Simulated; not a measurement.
# SnO2: a line through a two-coordinate scan

Aim: follow the energy of SnO2 (P4_2/mnm, No. 136; 6 atoms in the cell) along one coordinate, equal normal strain along x, y and z, with the other held at amplitude of mode 4 (103 cm⁻¹) = −0.149 Å.

Method: DFT LDA, scalar-relativistic, plane waves, PAW.

## (1) Starting point

It takes space group P4_2/mnm (No. 136, tetragonal). The conventional cell has a = 4.721 Å, b = 4.721 Å, c = 3.189 Å, α = 90.00°, β = 90.00°, γ = 90.00°. Around Sn (site symmetry mmm) lie 6 O at 2.04 to 2.05 Å. O (site symmetry m2m) is surrounded by 3 Sn at 2.04 to 2.05 Å.

Structure file:

```cif
data_structure
_symmetry_space_group_name_H-M 'P 1'
_symmetry_Int_Tables_number 1
_cell_length_a 4.7207
_cell_length_b 4.7207
_cell_length_c 3.1888
_cell_angle_alpha 90.000
_cell_angle_beta 90.000
_cell_angle_gamma 90.000
_cell_volume 71.06
loop_
_atom_site_label
_atom_site_type_symbol
_atom_site_fract_x
_atom_site_fract_y
_atom_site_fract_z
_atom_site_occupancy
Sn1 Sn 0.00000 0.00000 0.00000 1
Sn2 Sn 0.50000 0.50000 0.50000 1
O1 O 0.30611 0.30611 0.00000 1
O2 O 0.19389 0.80611 0.50000 1
O3 O 0.69389 0.69389 0.00000 1
O4 O 0.80611 0.19389 0.50000 1
```

It is the result of an earlier relaxation at this level (volume 11.84 Å³/atom; gap on the mesh: 1.18 eV).

## (2) What is varied

The energy is mapped over a normal mode and a strain (zone-centre modes of the cell shown) (x along [1 0 0], y along [0 1 0], z along [0 0 1] of the conventional cell).

The axes are (1) amplitude of mode 4 (103 cm⁻¹), largest displacement in the unstrained cell: 9 values from −0.598 Å; (2) equal normal strain along x, y and z: 7 values from −2.50 %.

Nothing else is relaxed (the pattern is fixed in fractional coordinates). Energies count from the relaxed high-symmetry cell. Points are written as (first, second).

The modes come from a phonon run on the reference cell, made beforehand.

Displacement patterns for an amplitude of 1 (Å):

| atom | x1 | y1 | z1 |
| --- | --- | --- | --- |
| Sn1 | 0.000 | 0.000 | 0.000 |
| Sn2 | 0.000 | 0.000 | 0.000 |
| O3 | 0.707 | -0.707 | 0.000 |
| O4 | -0.707 | -0.707 | 0.000 |
| O5 | -0.707 | 0.707 | 0.000 |
| O6 | 0.707 | 0.707 | 0.000 |

## (3) Grid point (−0.149 Å, −2.50 %)

File input.yaml:

```yaml
crystal:
  lattice:
    - [4.6026994667, 0.0, 0.0]
    - [0.0, 4.6026994667, 0.0]
    - [0.0, 0.0, 3.1090364277]
  atoms:
    - { symbol: Sn, position: [0.0, 0.0, 0.0] }
    - { symbol: Sn, position: [0.5, 0.5, 0.5] }
    - { symbol: O, position: [0.2837132448, 0.3284998544, 0.0] }
    - { symbol: O, position: [0.2162867552, 0.8284998544, 0.5] }
    - { symbol: O, position: [0.7162867552, 0.6715001456, 0.0] }
    - { symbol: O, position: [0.7837132448, 0.1715001456, 0.5] }
basis:
  ecutwfc: 520.0
kpoints:
  mp_grid: { grid: [6, 6, 8] }
hamiltonian:
  xc: lda
  pseudopotentials: { kind: paw, paw: { folder: soft_1 } }
scf:
  occupations: { method: gaussian, width: 0.05 }
output:
  forces: true
  stress: true
  eigenvalues: true
```

Run with:

```sh
> dft run input.yaml --threads 2 --pin off --max-ram 4096MiB --backend cpu --events-out ev --progress --plain --runs-dir out
```

The program printed (excerpt; [...] marks lines left out):

```text
Warning: <dir> the record states the generating functional pbe (its physics header spells it `PBE`), which answers neither for hamiltonian.xc's functional nor for the lda family's — results may be inconsistent (PPs are generated against a specific XC)
[...]
Warning: RAYON_NUM_THREADS=2 ignored (pool sized by the plan → 2); use --threads N
[...]
Pseudopotentials: kind: paw
Pseudopotential: Sn, paw, valence charge 14, recommended cutoff 420 eV (normal), <dir>
Pseudopotential: O, paw, valence charge 6, recommended cutoff 420 eV (normal), <dir>
Functional definition: SPW92
[...]
Crystal: 6 atoms, lattice volume = 65.864 Å³
Basis set: ecut = 520 eV, 1787 PW (Γ)
Bands: 32, of which v1, the nominal top of the filled ones, is band 26 counted from 1 (25 counted from 0)
Symmetry: 8 space group operations
Space group: Pnnm (ITA 58), of the structure as read, at distance tolerance 4.0e-5 Å
k-points: 80 of 288
[...]
SCF iter   1: F=—  HF=-13981.206528 eV  |F-HF|=—  |Δ(HF+E_count)|=         —  Δρ=7.94e-2  dr2=3.27e0  ethr=3.10e-3  ⟨swp⟩=6.2  Hψ=11740  notcnv=0  defer=1
[...]
SCF iter   8: F=-13980.277979 eV  HF=-13980.277979 eV  |F-HF|=2.86e-10  |Δ(HF+E_count)|=   7.81e-9  Δρ=1.65e-6  dr2=1.26e-9  ethr=1.92e-10  ⟨swp⟩=10.7  Hψ=11411  notcnv=0
[...]
SCF converged after 8 iterations
Free energy (F): -13980.277979 eV
[...]
E sigma→0 (E₀):  -13980.277979 eV
Fermi energy:    11.483512 eV
[...]
--- Forces (eV/Å), atoms counted from 1 ---
  atom   1  Sn    -0.00000000     0.00000000     0.00000000
  atom   2  Sn     0.00000000     0.00000000     0.00000000
  atom   3  O     -0.16577714    -0.13512818     0.00000000
  atom   4  O      0.16577714    -0.13512818     0.00000000
  atom   5  O      0.16577714     0.13512818     0.00000000
  atom   6  O     -0.16577714     0.13512818     0.00000000
[...]
--- Stress (GPa, compression-positive) ---
       15.624651       0.000000       0.000000
        0.000000      17.014832       0.000000
        0.000000       0.000000      21.368379
  P = ⅓ Tr σ = 18.0026 GPa (180.026 kbar)
--- Band table (eV; the first three rows and the last of 80) ---
[...]
```

It took 12 s on 2 threads of Arm Neoverse N1, shared host; peak memory 0.43 GiB.

Energy on the map's scale: 0.28 eV.

## (4) Point (−0.149 Å, −1.67 %)

Changes to input.yaml since step 3:

```diff
@@ -2,5 +2,5 @@
   lattice:
-    - [4.6026994667, 0.0, 0.0]
-    - [0.0, 4.6026994667, 0.0]
-    - [0.0, 0.0, 3.1090364277]
+    - [4.6418814211, 0.0, 0.0]
+    - [0.0, 4.6418814211, 0.0]
+    - [0.0, 0.0, 3.1355030968]
   atoms:
```

Run with:

```sh
> dft run input.yaml --threads 2 --pin off --max-ram 4096MiB --backend cpu --events-out ev --progress --plain --runs-dir out
```

The program printed (excerpt; [...] marks lines left out):

```text
[...]
SCF converged after 8 iterations
Free energy (F): -13980.429793 eV
[...]
E sigma→0 (E₀):  -13980.429793 eV
Fermi energy:    10.915521 eV
[...]
--- Forces (eV/Å), atoms counted from 1 ---
  atom   1  Sn     0.00000000     0.00000000     0.00000000
  atom   2  Sn     0.00000000     0.00000000     0.00000000
  atom   3  O     -0.05967492    -0.10517410     0.00000000
  atom   4  O      0.05967492    -0.10517410     0.00000000
  atom   5  O      0.05967492     0.10517410     0.00000000
  atom   6  O     -0.05967492     0.10517410     0.00000000
[...]
--- Stress (GPa, compression-positive) ---
        9.038756       0.000000       0.000000
        0.000000      10.539791       0.000000
        0.000000       0.000000      12.932580
  P = ⅓ Tr σ = 10.8370 GPa (108.370 kbar)
--- Band table (eV; the first three rows and the last of 80) ---
[...]
```

Wall time 12 s (2 threads of Arm Neoverse N1, shared host); peak memory 0.43 GiB.

That is 0.13 eV from the zero.

## (5) The run at (−0.149 Å, −0.83 %)

Changes to input.yaml since step 4:

```diff
@@ -2,5 +2,5 @@
   lattice:
-    - [4.6418814211, 0.0, 0.0]
-    - [0.0, 4.6418814211, 0.0]
-    - [0.0, 0.0, 3.1355030968]
+    - [4.6815354473, 0.0, 0.0]
+    - [0.0, 4.6815354473, 0.0]
+    - [0.0, 0.0, 3.1622886414]
   atoms:
```

Run with:

```sh
> dft run input.yaml --threads 2 --pin off --max-ram 4096MiB --backend cpu --events-out ev --progress --plain --runs-dir out
```

The program printed (excerpt; [...] marks lines left out):

```text
[...]
SCF converged after 8 iterations
Free energy (F): -13980.512129 eV
[...]
E sigma→0 (E₀):  -13980.512129 eV
Fermi energy:    10.359379 eV
[...]
--- Forces (eV/Å), atoms counted from 1 ---
  atom   1  Sn    -0.00000000     0.00000000     0.00000000
  atom   2  Sn     0.00000000     0.00000000     0.00000000
  atom   3  O      0.03838985    -0.07588784     0.00000000
  atom   4  O     -0.03838985    -0.07588784     0.00000000
  atom   5  O     -0.03838985     0.07588784     0.00000000
  atom   6  O      0.03838985     0.07588784     0.00000000
[...]
--- Stress (GPa, compression-positive) ---
        3.150394       0.000000       0.000000
        0.000000       4.747158       0.000000
        0.000000       0.000000       5.374046
  P = ⅓ Tr σ = 4.4239 GPa (44.239 kbar)
--- Band table (eV; the first three rows and the last of 80) ---
[...]
```

Run time: 14 s. Hardware: 2 threads of Arm Neoverse N1, shared host; peak memory 0.44 GiB.

That is 0.050 eV from the zero.

## (6) Grid point (−0.149 Å, 0.00 %)

Changes to input.yaml since step 5:

```diff
@@ -2,5 +2,5 @@
   lattice:
-    - [4.6815354473, 0.0, 0.0]
-    - [0.0, 4.6815354473, 0.0]
-    - [0.0, 0.0, 3.1622886414]
+    - [4.7207174017, 0.0, 0.0]
+    - [0.0, 4.7207174017, 0.0]
+    - [0.0, 0.0, 3.1887553105]
   atoms:
```

Run with:

```sh
> dft run input.yaml --threads 2 --pin off --max-ram 4096MiB --backend cpu --events-out ev --progress --plain --runs-dir out
```

The program printed (excerpt; [...] marks lines left out):

```text
[...]
SCF converged after 7 iterations
Free energy (F): -13980.529259 eV
[...]
E sigma→0 (E₀):  -13980.529259 eV
Fermi energy:    9.827799 eV
[...]
--- Forces (eV/Å), atoms counted from 1 ---
  atom   1  Sn    -0.00000000     0.00000000    -0.00000000
  atom   2  Sn     0.00000000     0.00000000    -0.00000000
  atom   3  O      0.12659179    -0.04798754     0.00000000
  atom   4  O     -0.12659179    -0.04798754    -0.00000000
  atom   5  O     -0.12659179     0.04798754    -0.00000000
  atom   6  O      0.12659179     0.04798754     0.00000000
[...]
--- Stress (GPa, compression-positive) ---
       -1.972397       0.000000       0.000000
        0.000000      -0.295789       0.000000
        0.000000       0.000000      -1.218358
  P = ⅓ Tr σ = -1.1622 GPa (-11.622 kbar)
--- Band table (eV; the first three rows and the last of 80) ---
[...]
```

Wall time 12 s (2 threads of Arm Neoverse N1, shared host); peak memory 0.44 GiB.

On the map this point reads 0.033 eV.

## (7) Point (−0.149 Å, 0.83 %)

Changes to input.yaml since step 6:

```diff
@@ -2,5 +2,5 @@
   lattice:
-    - [4.7207174017, 0.0, 0.0]
-    - [0.0, 4.7207174017, 0.0]
-    - [0.0, 0.0, 3.1887553105]
+    - [4.7598993561, 0.0, 0.0]
+    - [0.0, 4.7598993561, 0.0]
+    - [0.0, 0.0, 3.2152219796]
   atoms:
```

Run with:

```sh
> dft run input.yaml --threads 2 --pin off --max-ram 4096MiB --backend cpu --events-out ev --progress --plain --runs-dir out
```

The program printed (excerpt; [...] marks lines left out):

```text
Warning: <dir> the record states the generating functional pbe (its physics header spells it `PBE`), which answers neither for hamiltonian.xc's functional nor for the lda family's — results may be inconsistent (PPs are generated against a specific XC)
[...]
Warning: RAYON_NUM_THREADS=2 ignored (pool sized by the plan → 2); use --threads N
[...]
Pseudopotentials: kind: paw
Pseudopotential: Sn, paw, valence charge 14, recommended cutoff 420 eV (normal), <dir>
Pseudopotential: O, paw, valence charge 6, recommended cutoff 420 eV (normal), <dir>
Functional definition: SPW92
[...]
Crystal: 6 atoms, lattice volume = 72.846 Å³
Basis set: ecut = 520 eV, 1947 PW (Γ)
Bands: 32, of which v1, the nominal top of the filled ones, is band 26 counted from 1 (25 counted from 0)
Symmetry: 8 space group operations
Space group: Pnnm (ITA 58), of the structure as read, at distance tolerance 4.2e-5 Å
k-points: 80 of 288
[...]
SCF iter   1: F=—  HF=-13981.133612 eV  |F-HF|=—  |Δ(HF+E_count)|=         —  Δρ=6.65e-2  dr2=2.36e0  ethr=3.10e-3  ⟨swp⟩=6.1  Hψ=11933  notcnv=0  defer=2
[...]
SCF iter   7: F=-13980.488320 eV  HF=-13980.488320 eV  |F-HF|=3.18e-8  |Δ(HF+E_count)|=   1.28e-8  Δρ=8.57e-6  dr2=3.90e-8  ethr=1.92e-10  ⟨swp⟩=10.7  Hψ=11814  notcnv=0
[...]
SCF converged after 7 iterations
Free energy (F): -13980.488320 eV
[...]
E sigma→0 (E₀):  -13980.488320 eV
Fermi energy:    9.316766 eV
[...]
--- Forces (eV/Å), atoms counted from 1 ---
  atom   1  Sn     0.00000000     0.00000000     0.00000000
  atom   2  Sn     0.00000000     0.00000000     0.00000000
  atom   3  O      0.20657807    -0.02112893     0.00000000
  atom   4  O     -0.20657807    -0.02112893     0.00000000
  atom   5  O     -0.20657807     0.02112893     0.00000000
  atom   6  O      0.20657807     0.02112893     0.00000000
[...]
--- Stress (GPa, compression-positive) ---
       -6.467279       0.000000       0.000000
        0.000000      -4.723914       0.000000
        0.000000       0.000000      -7.017635
  P = ⅓ Tr σ = -6.0696 GPa (-60.696 kbar)
--- Band table (eV; the first three rows and the last of 80) ---
[...]
```

It took 12 s on 2 threads of Arm Neoverse N1, shared host; peak memory 0.44 GiB.

Energy on the map's scale: 0.07 eV.

## (8) The run at (−0.149 Å, 1.67 %)

Changes to input.yaml since step 7:

```diff
@@ -2,5 +2,5 @@
   lattice:
-    - [4.7598993561, 0.0, 0.0]
-    - [0.0, 4.7598993561, 0.0]
-    - [0.0, 0.0, 3.2152219796]
+    - [4.7995533823, 0.0, 0.0]
+    - [0.0, 4.7995533823, 0.0]
+    - [0.0, 0.0, 3.2420075242]
   atoms:
@@ -25 +25,5 @@
   eigenvalues: true
+  write_density: true
+  write_potential: true
+  elf: true
+  volumetric_format: npy
```

Run with:

```sh
> dft run input.yaml --threads 2 --pin off --max-ram 4096MiB --backend cpu --events-out ev --progress --plain --runs-dir out
```

The program printed (excerpt; [...] marks lines left out):

```text
Warning: <dir> the record states the generating functional pbe (its physics header spells it `PBE`), which answers neither for hamiltonian.xc's functional nor for the lda family's — results may be inconsistent (PPs are generated against a specific XC)
[...]
Warning: RAYON_NUM_THREADS=2 ignored (pool sized by the plan → 2); use --threads N
[...]
Pseudopotentials: kind: paw
Pseudopotential: Sn, paw, valence charge 14, recommended cutoff 420 eV (normal), <dir>
Pseudopotential: O, paw, valence charge 6, recommended cutoff 420 eV (normal), <dir>
Functional definition: SPW92
[...]
Crystal: 6 atoms, lattice volume = 74.682 Å³
Basis set: ecut = 520 eV, 1949 PW (Γ)
Bands: 32, of which v1, the nominal top of the filled ones, is band 26 counted from 1 (25 counted from 0)
Symmetry: 8 space group operations
Space group: Pnnm (ITA 58), of the structure as read, at distance tolerance 4.2e-5 Å
k-points: 80 of 288
[...]
SCF iter   1: F=—  HF=-13980.986771 eV  |F-HF|=—  |Δ(HF+E_count)|=         —  Δρ=6.41e-2  dr2=2.18e0  ethr=3.10e-3  ⟨swp⟩=6.1  Hψ=11997  notcnv=0  defer=2
[...]
SCF iter   7: F=-13980.393272 eV  HF=-13980.393272 eV  |F-HF|=2.89e-8  |Δ(HF+E_count)|=   2.51e-7  Δρ=9.95e-6  dr2=7.07e-8  ethr=1.92e-10  ⟨swp⟩=16.2  Hψ=21678  notcnv=0
[...]
SCF converged after 7 iterations
Free energy (F): -13980.393272 eV
[...]
E sigma→0 (E₀):  -13980.393272 eV
Fermi energy:    8.828165 eV
[...]
--- Forces (eV/Å), atoms counted from 1 ---
  atom   1  Sn    -0.00000000     0.00000000    -0.00000000
  atom   2  Sn    -0.00000000     0.00000000    -0.00000000
  atom   3  O      0.27955705     0.00495975     0.00000000
  atom   4  O     -0.27955705     0.00495975    -0.00000000
  atom   5  O     -0.27955705    -0.00495975    -0.00000000
  atom   6  O      0.27955705    -0.00495975     0.00000000
[...]
--- Stress (GPa, compression-positive) ---
      -10.435441       0.000000       0.000000
        0.000000      -8.637023       0.000000
        0.000000       0.000000     -12.151914
  P = ⅓ Tr σ = -10.4081 GPa (-104.081 kbar)
--- Band table (eV; the first three rows and the last of 80) ---
[...]
```

Wall time 18 s (2 threads of Arm Neoverse N1, shared host); peak memory 0.46 GiB.

Density in a lattice plane of the grid's cell (edges 4.80 and 4.80 Å, at 0.000 of the third edge), which holds Sn and O.

Ten even steps from ' ' (0.02 e/Å³) to '@' (12.91 e/Å³):
```
%%##==::                                  ::==##
====::..                                  ..::==
....                                          ..
                                ......          
                              ..::----::..      
                            ..::==**++--..      
                            ..::==**++--..      
                              ..--==--::..      
                                ........        
                                                
          ........                              
        ..::--==--..                            
        ..--++**==::..                          
        ..--++**==::..                          
        ..::----::..                            
            ......                              
....                                          ..
====::..                                  ..::==
%%##==::                                  ::==##
@@%%++::                                  ::++%%
```
Columns run along the first of these edges and rows up along the second, over one cell in 24 and 20 even steps from the bottom left corner. Atoms in the plane (fractional): Sn at (0.00, 0.00), O at (0.28, 0.33), O at (0.72, 0.67).

ELF in the same plane.

Ten even steps from ' ' (0.00) to '@' (0.86):
```
      ..::::..              ..........::::..    
    ..::::....            ::--======--::::::..  
....::::::....          ::==**##%%%%##++--::::..
::::::......          ..==##%%@@@@@@@@%%##==::::
........              ::++%%@@@@@@%%%%@@@@##==::
..                    ::++%%@@@@**==++%%@@@@**--
..                    ..==##@@%%**--++%%@@@@##--
          ........    ..::**%%%%%%##%%@@@@@@##--
      ::--++++++==::..  ..--**%%%%@@@@@@@@%%++..
    ::++##%%%%%%##++--..  ..--++##%%%%%%##++::  
  ..++%%@@@@@@@@%%%%**--..  ..::==++++++--::    
  --##@@@@@@%%##%%%%%%**::..    ........        
..--##@@@@%%++--**%%@@##==..                    
..--**@@@@%%++==**@@@@%%++::                    
..::==##@@@@%%%%@@@@@@%%++::              ......
::::::==##%%@@@@@@@@%%##==..          ......::::
....::::--++##%%%%##**==::          ....::::::..
    ..::::::--======--::            ....::::..  
      ..::::..........              ..::::..    
        ::::....                  ....::::      
```
Columns run along the first of these edges and rows up along the second, over one cell in 24 and 20 even steps from the bottom left corner. Atoms in the plane (fractional): Sn at (0.00, 0.00), O at (0.28, 0.33), O at (0.72, 0.67).

Both are smooth fields of the valence electrons: close to the nuclei they are not physical.

The highest ELF values outside the cores: 0.86 beside O, off the lines to its neighbours, 0.7 Å from O.

That is 0.17 eV from the zero.

## (9) The run at (−0.149 Å, 2.50 %)

Changes to input.yaml since step 8:

```diff
@@ -2,5 +2,5 @@
   lattice:
-    - [4.7995533823, 0.0, 0.0]
-    - [0.0, 4.7995533823, 0.0]
-    - [0.0, 0.0, 3.2420075242]
+    - [4.8387353367, 0.0, 0.0]
+    - [0.0, 4.8387353367, 0.0]
+    - [0.0, 0.0, 3.2684741933]
   atoms:
@@ -25,5 +25 @@
   eigenvalues: true
-  write_density: true
-  write_potential: true
-  elf: true
-  volumetric_format: npy
```

Run with:

```sh
> dft run input.yaml --threads 2 --pin off --max-ram 4096MiB --backend cpu --events-out ev --progress --plain --runs-dir out
```

The program printed (excerpt; [...] marks lines left out):

```text
Warning: <dir> the record states the generating functional pbe (its physics header spells it `PBE`), which answers neither for hamiltonian.xc's functional nor for the lda family's — results may be inconsistent (PPs are generated against a specific XC)
[...]
Warning: RAYON_NUM_THREADS=2 ignored (pool sized by the plan → 2); use --threads N
[...]
Pseudopotentials: kind: paw
Pseudopotential: Sn, paw, valence charge 14, recommended cutoff 420 eV (normal), <dir>
Pseudopotential: O, paw, valence charge 6, recommended cutoff 420 eV (normal), <dir>
Functional definition: SPW92
[...]
Crystal: 6 atoms, lattice volume = 76.526 Å³
Basis set: ecut = 520 eV, 2053 PW (Γ)
Bands: 32, of which v1, the nominal top of the filled ones, is band 26 counted from 1 (25 counted from 0)
Symmetry: 8 space group operations
Space group: Pnnm (ITA 58), of the structure as read, at distance tolerance 4.2e-5 Å
k-points: 80 of 288
[...]
SCF iter   1: F=—  HF=-13980.801567 eV  |F-HF|=—  |Δ(HF+E_count)|=         —  Δρ=6.19e-2  dr2=2.01e0  ethr=3.10e-3  ⟨swp⟩=6.1  Hψ=11959  notcnv=0
[...]
SCF iter   7: F=-13980.251471 eV  HF=-13980.251471 eV  |F-HF|=2.02e-8  |Δ(HF+E_count)|=   3.64e-7  Δρ=9.65e-6  dr2=6.68e-8  ethr=1.92e-10  ⟨swp⟩=9.3  Hψ=13367  notcnv=0
[...]
SCF converged after 7 iterations
Free energy (F): -13980.251471 eV
[...]
E sigma→0 (E₀):  -13980.251471 eV
Fermi energy:    8.370728 eV
[...]
--- Forces (eV/Å), atoms counted from 1 ---
  atom   1  Sn     0.00000000    -0.00000000     0.00000000
  atom   2  Sn     0.00000000     0.00000000     0.00000000
  atom   3  O      0.34423733     0.02949111     0.00000000
  atom   4  O     -0.34423733     0.02949111     0.00000000
  atom   5  O     -0.34423733    -0.02949111     0.00000000
  atom   6  O      0.34423733    -0.02949111     0.00000000
[...]
--- Stress (GPa, compression-positive) ---
      -13.836994       0.000000       0.000000
        0.000000     -11.996174       0.000000
        0.000000       0.000000     -16.566590
  P = ⅓ Tr σ = -14.1333 GPa (-141.333 kbar)
--- Band table (eV; the first three rows and the last of 80) ---
[...]
```

Wall time 15 s (2 threads of Arm Neoverse N1, shared host); peak memory 0.46 GiB.

On the map this point reads 0.31 eV.

[end of part 1 of 2]
